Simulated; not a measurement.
**FH5SSi2: single points with varied inputs**

How do the results and run time of FH5SSi2 respond when the settings are drawn wide?

Program: an electronic-structure code, Gaussian basis. Level of theory: the settings change from run to run. These are calculated values, not measurements.

### Step 1. The molecule

An earlier PBE0-D4 in a triple-zeta def2 set relaxation fixed the geometry.

SMILES `F[SiH2][SiH2]S`, 9 atoms, charge 0, spin multiplicity 1.

Atoms are counted from 1 here; the program's logs count them from 0.

Bond lengths: F1–Si2 1.609 Å, Si2–Si3 2.343 Å, Si2–H5 1.487 Å, Si2–H6 1.485 Å, Si3–S4 2.142 Å, Si3–H7 1.486 Å, Si3–H8 1.488 Å, S4–H9 1.344 Å. Angles: F1–Si2–Si3 107.0°, F1–Si2–H5 107.6°, F1–Si2–H6 107.8°, Si3–Si2–H5 113.4°, Si3–Si2–H6 111.1°, H5–Si2–H6 109.6°, Si2–Si3–S4 108.2°, Si2–Si3–H7 110.8°, Si2–Si3–H8 111.4°, S4–Si3–H7 105.5°, S4–Si3–H8 112.2°, H7–Si3–H8 108.7°, Si3–S4–H9 94.3°.

### Step 2. SVWN5/def2-mTZVPP

This run has finite nuclei, high accuracy.

The input, in.yaml:

```yaml
crystal:
  periodic: [false, false, false]
  atoms:
    - {symbol: F, position_ang: [-1.222452, 1.451004, -1.017904]}
    - {symbol: Si, position_ang: [0.318073, 1.022591, -0.834759]}
    - {symbol: Si, position_ang: [0.331614, -1.012493, 0.326022]}
    - {symbol: S, position_ang: [-0.900455, -0.799616, 2.065710]}
    - {symbol: H, position_ang: [0.925268, 0.935015, -2.188929]}
    - {symbol: H, position_ang: [0.996332, 2.088128, -0.054034]}
    - {symbol: H, position_ang: [1.692516, -1.316829, 0.839242]}
    - {symbol: H, position_ang: [-0.112850, -2.135925, -0.543019]}
    - {symbol: H, position_ang: [-1.939546, -0.278074, 1.390572]}
basis:
  gaussian: {orbitals: def2-mTZVPP, nuclear_model: gaussian}
hamiltonian: {xc: {name: SVWN5}}
accuracy: high
output: {forces: true}
```

Command:

```bash
$ dft run in.yaml --threads 2 --pin off --events-out ev --progress --plain --max-ram 4352MiB
```

Output, cut to the lines that bear on the results:

```text
Functional definition: SVWN5
  name "SVWN5"
  cite "Dirac, Proc. Camb. Phil. Soc. 26, 376 (1930) doi:10.1017/S0305004100016108"
  cite "Slater, Phys. Rev. 81, 385 (1951) doi:10.1103/PhysRev.81.385"
  cite "Vosko, Wilk & Nusair, Can. J. Phys. 58, 1200 (1980) doi:10.1139/p80-159"
[...]
2613 factors; integrals over basis functions are off by at most 1.4e-8 eV
[...]
mean field -29274.40051382 eV, -1075.8143759815 hartree, gradient 3.7e-8 eV, S^2 0.000000; 0 other end points of the search recorded, 0 dependent functions left out
[...]
reference -29274.40051798 eV, -1075.8143761344 hartree; 29, 29 occupied and 101, 101 virtual orbitals, 2613 factors
Total energy: -29274.40051798 eV, -1075.8143761344 hartree
Atom 0 at    -1.222452     1.451004    -1.017904 Å, force    -0.277392     0.055329    -0.011152 eV/Å
Atom 1 at     0.318073     1.022591    -0.834759 Å, force     0.168452    -0.320462     0.197411 eV/Å
Atom 2 at     0.331614    -1.012493     0.326022 Å, force    -0.097274     0.281052    -0.128015 eV/Å
Atom 3 at    -0.900455    -0.799616     2.065710 Å, force     0.318189    -0.149759     0.252228 eV/Å
Atom 4 at     0.925268     0.935015    -2.188929 Å, force     0.057035    -0.008995    -0.166401 eV/Å
Atom 5 at     0.996332     2.088128    -0.054034 Å, force     0.065644     0.129275     0.093667 eV/Å
Atom 6 at     1.692516    -1.316829     0.839242 Å, force     0.138681    -0.028792     0.072330 eV/Å
Atom 7 at    -0.112850    -2.135925    -0.543019 Å, force    -0.044182    -0.131706    -0.081257 eV/Å
Atom 8 at    -1.939546    -0.278074     1.390572 Å, force    -0.329153     0.174057    -0.228811 eV/Å
Dipole moment:     0.217667    -0.043506    -0.159271 e Å
```

Wall time 6.5 s (2 threads of Arm Neoverse V1, shared host).

Largest force 0.437 eV/Å, dipole 1.31 D.

### Step 3. B2PLYP/def2-mTZVPP

This run has atoms shaken by 0.15 Å, high accuracy.

The input, in.yaml:

```yaml
crystal:
  periodic: [false, false, false]
  atoms:
    - {symbol: F, position_ang: [-1.095179, 1.321868, -0.878426]}
    - {symbol: Si, position_ang: [0.066311, 0.934899, -0.816290]}
    - {symbol: Si, position_ang: [0.181958, -0.972321, 0.478454]}
    - {symbol: S, position_ang: [-0.848274, -0.720129, 2.130747]}
    - {symbol: H, position_ang: [0.894077, 0.899952, -2.041281]}
    - {symbol: H, position_ang: [1.054593, 2.158629, 0.003814]}
    - {symbol: H, position_ang: [1.745638, -1.209657, 1.112981]}
    - {symbol: H, position_ang: [-0.208477, -2.291885, -0.399861]}
    - {symbol: H, position_ang: [-1.994781, -0.268043, 1.286147]}
basis:
  gaussian: {orbitals: def2-mTZVPP}
hamiltonian: {xc: {name: B2PLYP}}
accuracy: high
```

Launched as before.

Output, cut to the lines that bear on the results:

```text
Functional definition: B2PLYP
  name "B2PLYP"
  cite "Grimme, J. Chem. Phys. 124, 034108 (2006) doi:10.1063/1.2148954"
  cite "Becke, Phys. Rev. A 38, 3098 (1988) doi:10.1103/PhysRevA.38.3098"
  cite "Lee, Yang & Parr, Phys. Rev. B 37, 785 (1988) doi:10.1103/PhysRevB.37.785"
[...]
2605 factors; integrals over basis functions are off by at most 4.9e-9 eV
[...]
mean field -29367.93025689 eV, -1079.2515306426 hartree, gradient 2.5e-8 eV, S^2 0.000000; 0 other end points of the search recorded, 0 dependent functions left out
16 core orbitals not correlated: weight in the atoms' cores, before any rotation towards them, 0.999 or more for the frozen orbitals, at most 0.001 for the correlated occupied ones
reference -29367.93028584 eV, -1079.2515317066 hartree; 13, 13 occupied and 101, 101 virtual orbitals, 2605 factors
second order -18.46037546 eV of doubles, -0.00000000 eV of singles
Total energy: -29372.91458722 eV, -1079.4347014037 hartree
```

Run time: 11 s. Hardware: 2 threads of Arm Neoverse V1, shared host; peak memory 0.58 GiB.

### Step 4. SPW92/6-31G

This run has multiplicity 3, restricted open-shell orbitals, density fitting with def2-universal-jkfit, relativity set to none.

The input, in.yaml:

```yaml
crystal:
  periodic: [false, false, false]
  atoms:
    - {symbol: F, position_ang: [-1.222452, 1.451004, -1.017904]}
    - {symbol: Si, position_ang: [0.318073, 1.022591, -0.834759]}
    - {symbol: Si, position_ang: [0.331614, -1.012493, 0.326022]}
    - {symbol: S, position_ang: [-0.900455, -0.799616, 2.065710]}
    - {symbol: H, position_ang: [0.925268, 0.935015, -2.188929]}
    - {symbol: H, position_ang: [0.996332, 2.088128, -0.054034]}
    - {symbol: H, position_ang: [1.692516, -1.316829, 0.839242]}
    - {symbol: H, position_ang: [-0.112850, -2.135925, -0.543019]}
    - {symbol: H, position_ang: [-1.939546, -0.278074, 1.390572]}
basis:
  gaussian: {orbitals: 6-31G, fitting: {mean_field: def2-universal-jkfit}}
magnetization: {spin_polarized: false, initial_magnetization: 2}
hamiltonian: {xc: {name: SPW92}, pseudopotentials: {relativity: none}}
output: {forces: true}
```

The command is unchanged.

Output, cut to the lines that bear on the results:

```text
Functional definition: SPW92
  name "SPW92"
  cite "Dirac, Proc. Camb. Phil. Soc. 26, 376 (1930) doi:10.1017/S0305004100016108"
  cite "Slater, Phys. Rev. 81, 385 (1951) doi:10.1103/PhysRev.81.385"
  cite "Perdew & Wang, Phys. Rev. B 45, 13244 (1992) doi:10.1103/PhysRevB.45.13244"
[...]
551 factors; integrals over basis functions are off by at most 7.4e-2 eV
[...]
mean field -29262.17267585 eV, -1075.3650112246 hartree, gradient 7.1e-6 eV, S^2 2.000000; 5 other end points of the search recorded, 0 dependent functions left out
[...]
reference -29262.17271518 eV, -1075.3650126697 hartree; 30, 28 occupied and 28, 30 virtual orbitals, 551 factors
Total energy: -29262.17271518 eV, -1075.3650126697 hartree
Atom 0 at    -1.222452     1.451004    -1.017904 Å, force    -3.755192     0.944021    -0.450426 eV/Å
Atom 1 at     0.318073     1.022591    -0.834759 Å, force     3.525855    -0.891125     0.027990 eV/Å
Atom 2 at     0.331614    -1.012493     0.326022 Å, force     1.815792     0.050840    -2.268448 eV/Å
Atom 3 at    -0.900455    -0.799616     2.065710 Å, force    -0.519643    -0.218609     3.641962 eV/Å
Atom 4 at     0.925268     0.935015    -2.188929 Å, force    -0.091899    -0.170174    -0.642471 eV/Å
Atom 5 at     0.996332     2.088128    -0.054034 Å, force     0.331119     0.128737     0.583754 eV/Å
Atom 6 at     1.692516    -1.316829     0.839242 Å, force     0.225035    -0.090687     0.542396 eV/Å
Atom 7 at    -0.112850    -2.135925    -0.543019 Å, force    -0.129339    -0.222013    -0.725299 eV/Å
Atom 8 at    -1.939546    -0.278074     1.390572 Å, force    -1.401728     0.469010    -0.709458 eV/Å
Dipole moment:     0.050704    -0.173346     0.131408 e Å
```

It took 2.2 s on 2 threads of Arm Neoverse V1, shared host.

Largest force 3.898 eV/Å, dipole 1.07 D.

### Step 5. r2SCAN0/def2-TZVP

Set apart from the defaults: unrestricted orbitals, atoms shaken by 0.08 Å, a grid of angular degree 23, D4 dispersion.

The input, in.yaml:

```yaml
crystal:
  periodic: [false, false, false]
  atoms:
    - {symbol: F, position_ang: [-1.159917, 1.468621, -1.082763]}
    - {symbol: Si, position_ang: [0.292029, 1.006080, -0.865561]}
    - {symbol: Si, position_ang: [0.264900, -1.133617, 0.274666]}
    - {symbol: S, position_ang: [-0.869482, -0.763558, 2.069404]}
    - {symbol: H, position_ang: [1.012508, 0.982195, -2.104965]}
    - {symbol: H, position_ang: [0.894993, 2.152956, -0.006291]}
    - {symbol: H, position_ang: [1.648447, -1.399043, 0.864933]}
    - {symbol: H, position_ang: [-0.034402, -2.093535, -0.415798]}
    - {symbol: H, position_ang: [-2.044254, -0.174811, 1.392580]}
basis:
  gaussian: {orbitals: def2-TZVP, final_grid: {core_spheres: 8, valence_spheres: 7, degree: 23}}
magnetization: {spin_polarized: true, initial_magnetization: 0}
hamiltonian: {xc: {name: r2SCAN0}, dispersion: d4}
```

Launched as before.

Output, cut to the lines that bear on the results:

```text
Functional definition: r2SCAN0
  name "r2SCAN0"
  cite "Bursch, Neugebauer, Ehlert & Grimme, J. Chem. Phys. 156, 134105 (2022) doi:10.1063/5.0086040"
  cite "Furness, Kaplan, Ning, Perdew & Sun, J. Phys. Chem. Lett. 11, 8208 (2020) doi:10.1021/acs.jpclett.0c02405"
  cite "Furness, Kaplan, Ning, Perdew & Sun, J. Phys. Chem. Lett. 11, 9248 (2020) doi:10.1021/acs.jpclett.0c03077"
  parent r2scan
[...]
1183 factors; their error is unknown
[...]
mean field -29387.92874555 eV, -1079.9864615454 hartree, gradient 1.7e-5 eV, S^2 0.000000; 0 other end points of the search recorded, 0 dependent functions left out
reference -29387.92875732 eV, -1079.9864619778 hartree; 29, 29 occupied and 143, 143 virtual orbitals, 1183 factors
Total energy: -29387.99154023 eV, -1079.9887692074 hartree
```

Wall time 6.5 s (2 threads of Arm Neoverse V1, shared host); peak memory 0.53 GiB.

⟨S²⟩ 0.000.

### Step 6. B2GP-PLYP/x2c-TZVPPall

This run has a grid of angular degree 23.

The input, in.yaml:

```yaml
crystal:
  periodic: [false, false, false]
  atoms:
    - {symbol: F, position_ang: [-1.222452, 1.451004, -1.017904]}
    - {symbol: Si, position_ang: [0.318073, 1.022591, -0.834759]}
    - {symbol: Si, position_ang: [0.331614, -1.012493, 0.326022]}
    - {symbol: S, position_ang: [-0.900455, -0.799616, 2.065710]}
    - {symbol: H, position_ang: [0.925268, 0.935015, -2.188929]}
    - {symbol: H, position_ang: [0.996332, 2.088128, -0.054034]}
    - {symbol: H, position_ang: [1.692516, -1.316829, 0.839242]}
    - {symbol: H, position_ang: [-0.112850, -2.135925, -0.543019]}
    - {symbol: H, position_ang: [-1.939546, -0.278074, 1.390572]}
basis:
  gaussian: {orbitals: x2c-TZVPPall, final_grid: {core_spheres: 8, valence_spheres: 7, degree: 23}}
hamiltonian: {xc: {name: B2GP-PLYP}}
output: {forces: true}
```

Launched as before.

Output, cut to the lines that bear on the results:

```text
Functional definition: B2GP-PLYP
  name "B2GP-PLYP"
  cite "Karton, Tarnopolsky, Lamère, Schatz & Martin, J. Phys. Chem. A 112, 12868 (2008) doi:10.1021/jp801805p"
  cite "Becke, Phys. Rev. A 38, 3098 (1988) doi:10.1103/PhysRevA.38.3098"
  cite "Lee, Yang & Parr, Phys. Rev. B 37, 785 (1988) doi:10.1103/PhysRevB.37.785"
[...]
1327 factors; integrals over basis functions are off by at most 8.5e-4 eV
[...]
mean field -29435.22596218 eV, -1081.7246021974 hartree, gradient 1.0e-6 eV, S^2 0.000000; 0 other end points of the search recorded, 0 dependent functions left out
16 core orbitals not correlated: weight in the atoms' cores, before any rotation towards them, 1.000 or more for the frozen orbitals, at most 0.000 for the correlated occupied ones
reference -29435.22608455 eV, -1081.7246066945 hartree; 13, 13 occupied and 198, 198 virtual orbitals, 1327 factors
second order -21.08276019 eV of doubles, -0.00000000 eV of singles
[...]
Total energy: -29442.81587822 eV, -1082.0035264673 hartree
Relativity: scalar
Atom 0 at    -1.222452     1.451004    -1.017904 Å, force     0.034983    -0.003055    -0.001168 eV/Å
Atom 1 at     0.318073     1.022591    -0.834759 Å, force     0.153585     0.144165    -0.101649 eV/Å
Atom 2 at     0.331614    -1.012493     0.326022 Å, force     0.151468    -0.186468    -0.091605 eV/Å
Atom 3 at    -0.900455    -0.799616     2.065710 Å, force    -0.179223     0.063980    -0.037040 eV/Å
Atom 4 at     0.925268     0.935015    -2.188929 Å, force    -0.086307     0.020541     0.201126 eV/Å
Atom 5 at     0.996332     2.088128    -0.054034 Å, force    -0.097081    -0.153702    -0.121393 eV/Å
Atom 6 at     1.692516    -1.316829     0.839242 Å, force    -0.184114     0.031208    -0.069529 eV/Å
Atom 7 at    -0.112850    -2.135925    -0.543019 Å, force     0.066162     0.158316     0.122669 eV/Å
Atom 8 at    -1.939546    -0.278074     1.390572 Å, force     0.140526    -0.074984     0.098590 eV/Å
Dipole moment:     0.199002    -0.048931    -0.141564 e Å
```

Wall time 15 s (2 threads of Arm Neoverse V1, shared host); peak memory 0.7 GiB.

Largest force 0.257 eV/Å, dipole 1.20 D.

(Part 1 of 2 ends here.)
